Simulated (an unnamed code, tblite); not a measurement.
# Trans-Fe(MeOH)2(hfac)2 (C₁₂H₁₀F₁₂FeO₆): which spin state is lowest, part 3 of 4

Is the quintet the ground state of trans-Fe(MeOH)2(hfac)2 (C₁₂H₁₀F₁₂FeO₆)? Other spin states are computed and compared level by level.

unnamed code, Gaussian basis; as each input shows. Earlier steps stand in the parts before.

### Step 20. Relaxing the triplet

Input file in.yaml:

```yaml
crystal:
  periodic: [false, false, false]
  atoms:
    - {symbol: Fe, position_ang: [0.065259, 0.036776, 0.336491]}
    - {symbol: O, position_ang: [0.182937, 0.113477, 2.502201]}
    - {symbol: C, position_ang: [0.989560, -0.870611, 3.164429]}
    - {symbol: H, position_ang: [-0.731422, 0.084457, 2.844396]}
    - {symbol: H, position_ang: [1.026309, -0.677227, 4.256798]}
    - {symbol: H, position_ang: [2.007222, -0.778153, 2.743280]}
    - {symbol: H, position_ang: [0.620809, -1.900256, 2.970421]}
    - {symbol: O, position_ang: [-0.170660, -0.179218, -1.840570]}
    - {symbol: C, position_ang: [-1.138721, 0.582451, -2.571976]}
    - {symbol: H, position_ang: [-0.141125, -1.100746, -2.165393]}
    - {symbol: H, position_ang: [-0.939642, 0.527836, -3.662641]}
    - {symbol: H, position_ang: [-1.032109, 1.631071, -2.238760]}
    - {symbol: H, position_ang: [-2.177365, 0.248301, -2.363831]}
    - {symbol: O, position_ang: [2.064695, -0.002838, 0.287815]}
    - {symbol: C, position_ang: [2.856054, 0.986627, 0.158708]}
    - {symbol: C, position_ang: [4.336594, 0.616656, 0.349882]}
    - {symbol: F, position_ang: [4.706548, -0.341471, -0.521450]}
    - {symbol: F, position_ang: [4.523299, 0.131868, 1.602411]}
    - {symbol: F, position_ang: [5.163476, 1.672197, 0.188932]}
    - {symbol: C, position_ang: [2.505394, 2.323450, -0.110338]}
    - {symbol: C, position_ang: [1.159181, 2.728901, -0.185599]}
    - {symbol: C, position_ang: [0.827640, 4.187088, -0.545151]}
    - {symbol: F, position_ang: [0.088207, 4.217399, -1.681471]}
    - {symbol: F, position_ang: [1.932272, 4.936980, -0.751864]}
    - {symbol: F, position_ang: [0.104386, 4.767748, 0.432689]}
    - {symbol: O, position_ang: [0.128709, 2.007485, 0.013996]}
    - {symbol: H, position_ang: [3.297173, 3.067134, -0.250134]}
    - {symbol: O, position_ang: [-1.951813, 0.028178, 0.613164]}
    - {symbol: C, position_ang: [-2.755286, -0.906035, 0.286108]}
    - {symbol: C, position_ang: [-4.227442, -0.469275, 0.193018]}
    - {symbol: F, position_ang: [-4.394641, 0.348771, -0.876812]}
    - {symbol: F, position_ang: [-4.595992, 0.211738, 1.293461]}
    - {symbol: F, position_ang: [-5.069574, -1.515343, 0.043375]}
    - {symbol: C, position_ang: [-2.413556, -2.222056, -0.079652]}
    - {symbol: C, position_ang: [-1.068842, -2.643864, -0.114996]}
    - {symbol: C, position_ang: [-0.724206, -3.946326, -0.850820]}
    - {symbol: F, position_ang: [0.220335, -4.652673, -0.215270]}
    - {symbol: F, position_ang: [-0.228957, -3.604782, -2.082538]}
    - {symbol: F, position_ang: [-1.792688, -4.743275, -1.053193]}
    - {symbol: O, position_ang: [-0.050784, -1.991898, 0.286213]}
    - {symbol: H, position_ang: [-3.201264, -2.910548, -0.405337]}
basis:
  gaussian: {orbitals: def2-SVP, fitting: {mean_field: def2-universal-jkfit}}
magnetization: {spin_polarized: true, initial_magnetization: 2}
hamiltonian: {xc: pbe, dispersion: d4}
scf: {lower_state_search: "off"}
output: {orbitals: {seedname: orbitals}}
relax: {f_tol: 0.03, max_steps: 70}
```

Started as:

```console
$ dft run in.yaml --threads 2 --pin off --events-out ev --progress --plain --max-ram 32768MiB --backend cuda --devices 0, --max-vram 18GiB
```

Output:

```text
Functional definition: PBE
  name "PBE"
  cite "Perdew, Burke & Ernzerhof, Phys. Rev. Lett. 77, 3865 (1996) doi:10.1103/PhysRevLett.77.3865"
  parent pbe
  parameter kappa = 0.804
  parameter beta = 0.06672455060314922
  exchange = pbe_x(kappa = kappa, mu = beta*pi^2/3)
  correlation = pbe_c(beta = beta)
these checks for a lower state are left out or cut short: stability, starts, cluster_reference, orbital_swaps, neighbouring_geometries, increment
2730 factors; integrals over basis functions are off by at most 2.4e-1 eV
mean field evaluation 1: about -91741.3939 eV, gradient 8.6e1 eV
mean field evaluation 2: about -91467.2745 eV, gradient 2.4e2 eV
mean field evaluation 4: about -91673.1405 eV, gradient 1.6e2 eV
mean field evaluation 8: about -91769.9082 eV, gradient 4.9e-1 eV
mean field evaluation 16: about -91769.9268 eV, gradient 1.5e-2 eV
mean field -91769.92680365 eV, -3372.4826061435 hartree, gradient 1.9e-6 eV, S^2 2.270296; 0 other end points of the search recorded, 0 dependent functions left out
the calculation of the forces begins
reference -91769.92686822 eV, -3372.4826085164 hartree; 133, 131 occupied and 368, 370 virtual orbitals, 2730 factors
relax step   1: F+E_penalty+E_count = -91771.43650865 eV  Δ(F+E_penalty+E_count) = +0.000e0 eV  max|allowed force component| = 7.331e-1 eV/Å  Δτ_max = 0.0000 Å  (88 SCF iters, accepted)
these checks for a lower state are left out or cut short: stability, starts, cluster_reference, orbital_swaps, neighbouring_geometries, increment
2730 factors; integrals over basis functions are off by at most 2.4e-1 eV
mean field evaluation 32: about -91770.1492 eV, gradient 2.2e-5 eV
mean field -91770.14919585 eV, -3372.4907789062 hartree, gradient 1.7e-6 eV, S^2 2.122758; 0 other end points of the search recorded, 0 dependent functions left out
the calculation of the forces begins
reference -91770.14926038 eV, -3372.4907812778 hartree; 133, 131 occupied and 368, 370 virtual orbitals, 2730 factors
relax step   2: F+E_penalty+E_count = -91771.68216923 eV  Δ(F+E_penalty+E_count) = -2.457e-1 eV  max|allowed force component| = 7.225e-1 eV/Å  Δτ_max = 0.1278 Å  (49 SCF iters, accepted)
these checks for a lower state are left out or cut short: stability, starts, cluster_reference, orbital_swaps, neighbouring_geometries, increment
2730 factors; integrals over basis functions are off by at most 2.4e-1 eV
mean field -91770.20661119 eV, -3372.4928888809 hartree, gradient 5.3e-6 eV, S^2 2.106015; 0 other end points of the search recorded, 0 dependent functions left out
the calculation of the forces begins
reference -91770.20667575 eV, -3372.4928912536 hartree; 133, 131 occupied and 368, 370 virtual orbitals, 2730 factors
relax step   3: F+E_penalty+E_count = -91771.76728594 eV  Δ(F+E_penalty+E_count) = -8.512e-2 eV  max|allowed force component| = 6.010e-1 eV/Å  Δτ_max = 0.1906 Å  (37 SCF iters, accepted)
[... from here on, the SCF cycles and remarks between the steps are left out ...]
relax step   4: F+E_penalty+E_count = -91771.83033578 eV  Δ(F+E_penalty+E_count) = -6.305e-2 eV  max|allowed force component| = 1.204e-1 eV/Å  Δτ_max = 0.0596 Å  (33 SCF iters, accepted)
relax step   5: F+E_penalty+E_count = -91771.84415122 eV  Δ(F+E_penalty+E_count) = -1.382e-2 eV  max|allowed force component| = 2.316e-1 eV/Å  Δτ_max = 0.1461 Å  (36 SCF iters, accepted)
relax step   6: F+E_penalty+E_count = -91771.85462328 eV  Δ(F+E_penalty+E_count) = -1.047e-2 eV  max|allowed force component| = 1.570e-1 eV/Å  Δτ_max = 0.0866 Å  (32 SCF iters, accepted)
relax step   7: F+E_penalty+E_count = -91771.86394964 eV  Δ(F+E_penalty+E_count) = -9.326e-3 eV  max|allowed force component| = 2.623e-1 eV/Å  Δτ_max = 0.1842 Å  (34 SCF iters, accepted)
relax step   8: F+E_penalty+E_count = -91771.87013188 eV  Δ(F+E_penalty+E_count) = -6.182e-3 eV  max|allowed force component| = 2.928e-1 eV/Å  Δτ_max = 0.1176 Å  (31 SCF iters, accepted)
relax step   9: F+E_penalty+E_count = -91771.87873651 eV  Δ(F+E_penalty+E_count) = -8.605e-3 eV  max|allowed force component| = 3.402e-1 eV/Å  Δτ_max = 0.1948 Å  (30 SCF iters, accepted)
relax step  10: F+E_penalty+E_count = -91771.88556760 eV  Δ(F+E_penalty+E_count) = -6.831e-3 eV  max|allowed force component| = 3.406e-1 eV/Å  Δτ_max = 0.1395 Å  (32 SCF iters, accepted)
relax step  11: F+E_penalty+E_count = -91771.89281410 eV  Δ(F+E_penalty+E_count) = -7.247e-3 eV  max|allowed force component| = 3.806e-1 eV/Å  Δτ_max = 0.1928 Å  (32 SCF iters, accepted)
relax step  12: F+E_penalty+E_count = -91771.89811059 eV  Δ(F+E_penalty+E_count) = -5.296e-3 eV  max|allowed force component| = 2.687e-1 eV/Å  Δτ_max = 0.0632 Å  (29 SCF iters, accepted)
relax step  13: F+E_penalty+E_count = -91771.90389392 eV  Δ(F+E_penalty+E_count) = -5.783e-3 eV  max|allowed force component| = 1.077e-1 eV/Å  Δτ_max = 0.0966 Å  (31 SCF iters, accepted)
relax step  14: F+E_penalty+E_count = -91771.90550046 eV  Δ(F+E_penalty+E_count) = -1.607e-3 eV  max|allowed force component| = 4.345e-2 eV/Å  Δτ_max = 0.0739 Å  (29 SCF iters, accepted)
relax step  15: F+E_penalty+E_count = -91771.90653184 eV  Δ(F+E_penalty+E_count) = -1.031e-3 eV  max|allowed force component| = 8.767e-2 eV/Å  Δτ_max = 0.0817 Å  (29 SCF iters, accepted)
relax step  16: F+E_penalty+E_count = -91771.90723632 eV  Δ(F+E_penalty+E_count) = -7.045e-4 eV  max|allowed force component| = 7.385e-2 eV/Å  Δτ_max = 0.0620 Å  (29 SCF iters, accepted)
relax step  17: F+E_penalty+E_count = -91771.90776771 eV  Δ(F+E_penalty+E_count) = -5.314e-4 eV  max|allowed force component| = 4.248e-2 eV/Å  Δτ_max = 0.0297 Å  (30 SCF iters, accepted)
these checks for a lower state are left out or cut short: stability, starts, cluster_reference, orbital_swaps, neighbouring_geometries, increment
2730 factors; integrals over basis functions are off by at most 2.4e-1 eV
mean field -91770.36934371 eV, -3372.4988691910 hartree, gradient 2.4e-6 eV, S^2 2.107909; 0 other end points of the search recorded, 0 dependent functions left out
the calculation of the forces begins
reference -91770.36940902 eV, -3372.4988715909 hartree; 133, 131 occupied and 368, 370 virtual orbitals, 2730 factors
relax step  18: F+E_penalty+E_count = -91771.90801340 eV  Δ(F+E_penalty+E_count) = -2.457e-4 eV  max|allowed force component| = 1.057e-2 eV/Å  Δτ_max = 0.0253 Å  (29 SCF iters, accepted)
Total energy: -91771.90807871 eV, -3372.5554166590 hartree
Atom 0 at     0.044131     0.042477     0.000953 Å, force     0.003368     0.002055     0.002746 eV/Å
Atom 1 at     0.172312    -0.054157     2.232158 Å, force    -0.003000    -0.000841    -0.000735 eV/Å
Atom 2 at     0.948189    -1.092952     2.840329 Å, force     0.003448    -0.004651     0.000148 eV/Å
Atom 3 at    -0.704837    -0.000903     2.655269 Å, force     0.001303     0.000742     0.000192 eV/Å
Atom 4 at     1.043181    -0.928227     3.934661 Å, force    -0.000781    -0.001102    -0.003639 eV/Å
Atom 5 at     1.952621    -1.046209     2.381044 Å, force    -0.003927     0.000174     0.001702 eV/Å
Atom 6 at     0.527085    -2.102815     2.646410 Å, force     0.001813     0.005013     0.000546 eV/Å
Atom 7 at    -0.058189     0.162296    -2.229203 Å, force    -0.002465    -0.000396    -0.003395 eV/Å
Atom 8 at    -1.063118     0.982055    -2.837083 Å, force     0.001978    -0.001262     0.000828 eV/Å
Atom 9 at    -0.045235    -0.717751    -2.649479 Å, force    -0.000033     0.001857     0.001053 eV/Å
Atom 10 at    -0.899011     1.063750    -3.932447 Å, force    -0.000551     0.000171     0.000140 eV/Å
Atom 11 at    -0.968132     1.985430    -2.383239 Å, force    -0.000606    -0.000448    -0.000383 eV/Å
Atom 12 at    -2.090105     0.608504    -2.636777 Å, force     0.000449     0.000420    -0.000133 eV/Å
Atom 13 at     1.939876    -0.086950    -0.030946 Å, force     0.000679    -0.000381    -0.001536 eV/Å
Atom 14 at     2.732862     0.915590     0.004249 Å, force    -0.000673     0.000702     0.004286 eV/Å
Atom 15 at     4.208021     0.503850     0.096520 Å, force     0.000729     0.000293    -0.001351 eV/Å
Atom 16 at     4.549971    -0.291728    -0.934819 Å, force     0.000753     0.000091     0.000319 eV/Å
Atom 17 at     4.419248    -0.189280     1.241966 Å, force    -0.000522    -0.000272    -0.000062 eV/Å
Atom 18 at     5.040421     1.567299     0.099525 Å, force    -0.000362    -0.000167     0.001158 eV/Å
Atom 19 at     2.387956     2.277289    -0.012413 Å, force     0.000994     0.000485     0.002207 eV/Å
Atom 20 at     1.044127     2.686502    -0.023379 Å, force     0.000662     0.000324     0.000939 eV/Å
Atom 21 at     0.702395     4.179143    -0.120584 Å, force     0.001485    -0.000289    -0.000134 eV/Å
Atom 22 at     0.011878     4.417428    -1.262226 Å, force    -0.001115    -0.000084    -0.000524 eV/Å
Atom 23 at     1.804251     4.959886    -0.135475 Å, force    -0.000385    -0.000371    -0.000475 eV/Å
Atom 24 at    -0.068476     4.563693     0.914505 Å, force     0.000195     0.000910    -0.000248 eV/Å
Atom 25 at     0.005276     1.942323     0.022371 Å, force    -0.001339     0.000217    -0.001226 eV/Å
Atom 26 at     3.180490     3.033027    -0.015434 Å, force    -0.000156    -0.000291    -0.003008 eV/Å
Atom 27 at    -1.852703     0.169018     0.099173 Å, force    -0.000802    -0.001058    -0.000568 eV/Å
Atom 28 at    -2.650104    -0.833552     0.049759 Å, force     0.000088    -0.000136     0.005853 eV/Å
Atom 29 at    -4.126748    -0.425991    -0.004684 Å, force    -0.000699     0.001332     0.001906 eV/Å
Atom 30 at    -4.384068     0.216409    -1.171085 Å, force    -0.000995     0.000718    -0.002170 eV/Å
Atom 31 at    -4.432743     0.413706     1.002859 Å, force     0.000712    -0.001092    -0.001368 eV/Å
Atom 32 at    -4.956707    -1.489383     0.068697 Å, force     0.000243    -0.000288     0.000773 eV/Å
Atom 33 at    -2.302790    -2.195123     0.012513 Å, force    -0.002276    -0.001145    -0.000274 eV/Å
Atom 34 at    -0.959649    -2.607183    -0.030569 Å, force     0.001626    -0.007033     0.006048 eV/Å
Atom 35 at    -0.622196    -4.101784     0.023825 Å, force    -0.002629     0.010571    -0.002840 eV/Å
Atom 36 at     0.036607    -4.384017     1.174786 Å, force    -0.002522    -0.001261    -0.000996 eV/Å
Atom 37 at     0.175936    -4.452408    -1.003252 Å, force    -0.000155    -0.001261     0.003600 eV/Å
Atom 38 at    -1.725879    -4.879772    -0.018246 Å, force     0.003988     0.000460    -0.001144 eV/Å
Atom 39 at     0.079505    -1.858618    -0.087582 Å, force     0.000358    -0.003311    -0.006077 eV/Å
Atom 40 at    -3.095679    -2.950878     0.017346 Å, force     0.001122     0.000608    -0.002158 eV/Å
Dipole moment:    -0.209942    -0.200839     0.002192 e Å
Checks for a lower state left out: stability, starts, cluster_reference, orbital_swaps, neighbouring_geometries, increment
```

It took 3.1 min on 1 × H100 (card shared with other runs) with 2 threads of AMD EPYC 7R13, shared host; peak host memory 1.1 GiB.

Relaxation path:

```
step  energy from step 1 (eV)  largest force component (eV/Å)
   1                   0.0000                          0.7331
   2                  -0.2457                          0.7225
   3                  -0.3308                          0.6010
   4                  -0.3938                          0.1204
   5                  -0.4076                          0.2316
   6                  -0.4181                          0.1570
   7                  -0.4274                          0.2623
   8                  -0.4336                          0.2928
   9                  -0.4422                          0.3402
  10                  -0.4491                          0.3406
  11                  -0.4563                          0.3806
  12                  -0.4616                          0.2687
  13                  -0.4674                          0.1077
  14                  -0.4690                          0.0435
  15                  -0.4700                          0.0877
  16                  -0.4707                          0.0739
  17                  -0.4713                          0.0425
  18                  -0.4715                          0.0106
```

Close pairs (by a distance rule), those that changed most:

```
   bond  before (Å)  after (Å)  change (Å)
Fe1–O28       2.036      1.904      -0.132
Fe1–O40       2.033      1.903      -0.129
Fe1–O14       2.000      1.900      -0.100
Fe1–O26       1.998      1.900      -0.098
 Fe1–O2       2.170      2.237      +0.067
 Fe1–O8       2.200      2.236      +0.035
C36–F38       1.371      1.347      -0.024
C36–F37       1.340      1.356      +0.016
```

### Step 21. Triplet, first pass, PBE-D4/def2-SVP

Input file in.yaml:

```yaml
crystal:
  periodic: [false, false, false]
  atoms:
    - {symbol: Fe, position_ang: [0.044131, 0.042477, 0.000953]}
    - {symbol: O, position_ang: [0.172312, -0.054157, 2.232158]}
    - {symbol: C, position_ang: [0.948189, -1.092952, 2.840329]}
    - {symbol: H, position_ang: [-0.704837, -0.000903, 2.655269]}
    - {symbol: H, position_ang: [1.043181, -0.928227, 3.934661]}
    - {symbol: H, position_ang: [1.952621, -1.046209, 2.381044]}
    - {symbol: H, position_ang: [0.527085, -2.102815, 2.646410]}
    - {symbol: O, position_ang: [-0.058189, 0.162296, -2.229203]}
    - {symbol: C, position_ang: [-1.063118, 0.982055, -2.837083]}
    - {symbol: H, position_ang: [-0.045235, -0.717751, -2.649479]}
    - {symbol: H, position_ang: [-0.899011, 1.063750, -3.932447]}
    - {symbol: H, position_ang: [-0.968132, 1.985430, -2.383239]}
    - {symbol: H, position_ang: [-2.090105, 0.608504, -2.636777]}
    - {symbol: O, position_ang: [1.939876, -0.086950, -0.030946]}
    - {symbol: C, position_ang: [2.732862, 0.915590, 0.004249]}
    - {symbol: C, position_ang: [4.208021, 0.503850, 0.096520]}
    - {symbol: F, position_ang: [4.549971, -0.291728, -0.934819]}
    - {symbol: F, position_ang: [4.419248, -0.189280, 1.241966]}
    - {symbol: F, position_ang: [5.040421, 1.567299, 0.099525]}
    - {symbol: C, position_ang: [2.387956, 2.277289, -0.012413]}
    - {symbol: C, position_ang: [1.044127, 2.686502, -0.023379]}
    - {symbol: C, position_ang: [0.702395, 4.179143, -0.120584]}
    - {symbol: F, position_ang: [0.011878, 4.417428, -1.262226]}
    - {symbol: F, position_ang: [1.804251, 4.959886, -0.135475]}
    - {symbol: F, position_ang: [-0.068476, 4.563693, 0.914505]}
    - {symbol: O, position_ang: [0.005276, 1.942323, 0.022371]}
    - {symbol: H, position_ang: [3.180490, 3.033027, -0.015434]}
    - {symbol: O, position_ang: [-1.852703, 0.169018, 0.099173]}
    - {symbol: C, position_ang: [-2.650104, -0.833552, 0.049759]}
    - {symbol: C, position_ang: [-4.126748, -0.425991, -0.004684]}
    - {symbol: F, position_ang: [-4.384068, 0.216409, -1.171085]}
    - {symbol: F, position_ang: [-4.432743, 0.413706, 1.002859]}
    - {symbol: F, position_ang: [-4.956707, -1.489383, 0.068697]}
    - {symbol: C, position_ang: [-2.302790, -2.195123, 0.012513]}
    - {symbol: C, position_ang: [-0.959649, -2.607183, -0.030569]}
    - {symbol: C, position_ang: [-0.622196, -4.101784, 0.023825]}
    - {symbol: F, position_ang: [0.036607, -4.384017, 1.174786]}
    - {symbol: F, position_ang: [0.175936, -4.452408, -1.003252]}
    - {symbol: F, position_ang: [-1.725879, -4.879772, -0.018246]}
    - {symbol: O, position_ang: [0.079505, -1.858618, -0.087582]}
    - {symbol: H, position_ang: [-3.095679, -2.950878, 0.017346]}
basis:
  gaussian: {orbitals: def2-SVP, fitting: {mean_field: def2-universal-jkfit}, initial_orbitals: start.molden}
magnetization: {spin_polarized: true, initial_magnetization: 2}
hamiltonian: {xc: pbe, dispersion: d4}
output: {orbitals: {seedname: orbitals}}
```

Same command.

Output (excerpt; [...] marks lines left out):

```text
Functional definition: PBE
  name "PBE"
  cite "Perdew, Burke & Ernzerhof, Phys. Rev. Lett. 77, 3865 (1996) doi:10.1103/PhysRevLett.77.3865"
  parent pbe
[...]
2730 factors; integrals over basis functions are off by at most 2.4e-1 eV
[...]
mean field -91770.36936576 eV, -3372.4988700013 hartree, gradient 1.5e-5 eV, S^2 2.107908; 11 other end points of the search recorded, 0 dependent functions left out
reference -91770.36943122 eV, -3372.4988724068 hartree; 133, 131 occupied and 368, 370 virtual orbitals, 2730 factors
Total energy: -91771.90810088 eV, -3372.5554174739 hartree
```

Wall time 57 s (1 × H100 (card shared with other runs) with 2 threads of AMD EPYC 7R13, shared host); peak host memory 1.5 GiB.

HOMO -4.16 eV, LUMO -3.38 eV (over both spins); ⟨S²⟩ 2.108 (pure: 2.00).

### Step 22. Triplet, GFN1-xTB

Tight binding, by tblite at 300 K electronic temperature and without a spin-polarisation term:

```python
tblite.interface.Calculator('GFN1-xTB', numbers, positions, charge=0, uhf=2).singlepoint()
```

Energy -3366.0932 eV.

### Step 23. Triplet, GFN2-xTB

Tight binding, by tblite at 300 K electronic temperature and without a spin-polarisation term:

```python
tblite.interface.Calculator('GFN2-xTB', numbers, positions, charge=0, uhf=2).singlepoint()
```

Energy -3135.1146 eV.

### Step 24. Triplet, PBE0-D4/def2-SVP

Changes to in.yaml since step 21:

```diff
@@ -47,3 +47,4 @@
 magnetization: {spin_polarized: true, initial_magnetization: 2}
-hamiltonian: {xc: pbe, dispersion: d4}
+hamiltonian: {xc: pbe0, dispersion: d4}
+scf: {omitted_lower_state_checks: [starts]}
 output: {orbitals: {seedname: orbitals}}
```

The command is unchanged.

Output (excerpt; [...] marks lines left out):

```text
Functional definition: PBE0
  name "PBE0"
  cite "Adamo & Barone, J. Chem. Phys. 110, 6158 (1999) doi:10.1063/1.478522"
  cite "Perdew, Burke & Ernzerhof, Phys. Rev. Lett. 77, 3865 (1996) doi:10.1103/PhysRevLett.77.3865"
  parent pbe
[...]
2730 factors; integrals over basis functions are off by at most 2.4e-1 eV
[...]
mean field -91769.94511776 eV, -3372.4832791747 hartree, gradient 9.3e-6 eV, S^2 2.071918; 0 other end points of the search recorded, 0 dependent functions left out
reference -91769.94516525 eV, -3372.4832809198 hartree; 133, 131 occupied and 368, 370 virtual orbitals, 2730 factors
Total energy: -91771.29151356 eV, -3372.5327583077 hartree
Checks for a lower state left out: starts
```

Wall time 23 s (1 × H100 (card shared with other runs) with 2 threads of AMD EPYC 7R13, shared host); peak host memory 1.2 GiB.

HOMO -6.09 eV, LUMO -2.83 eV (over both spins); ⟨S²⟩ 2.072 (pure: 2.00).

### Step 25. Triplet, PBE-D4/def2-SVP

Changes to in.yaml since step 24:

```diff
@@ -47,3 +47,3 @@
 magnetization: {spin_polarized: true, initial_magnetization: 2}
-hamiltonian: {xc: pbe0, dispersion: d4}
+hamiltonian: {xc: pbe, dispersion: d4}
 scf: {omitted_lower_state_checks: [starts]}
```

Launched as before.

Output (excerpt; [...] marks lines left out):

```text
Functional definition: PBE
  name "PBE"
  cite "Perdew, Burke & Ernzerhof, Phys. Rev. Lett. 77, 3865 (1996) doi:10.1103/PhysRevLett.77.3865"
  parent pbe
[...]
2730 factors; integrals over basis functions are off by at most 2.4e-1 eV
[...]
mean field -91770.36936576 eV, -3372.4988700013 hartree, gradient 1.6e-5 eV, S^2 2.107908; 0 other end points of the search recorded, 0 dependent functions left out
reference -91770.36943122 eV, -3372.4988724068 hartree; 133, 131 occupied and 368, 370 virtual orbitals, 2730 factors
Total energy: -91771.90810088 eV, -3372.5554174739 hartree
Checks for a lower state left out: starts
```

It took 18 s on 1 × H100 (card shared with other runs) with 2 threads of AMD EPYC 7R13, shared host; peak host memory 1.2 GiB.

Report: HOMO -4.16 eV, LUMO -3.38 eV (over both spins); ⟨S²⟩ 2.108 (pure: 2.00).

[end of part 3 of 4]
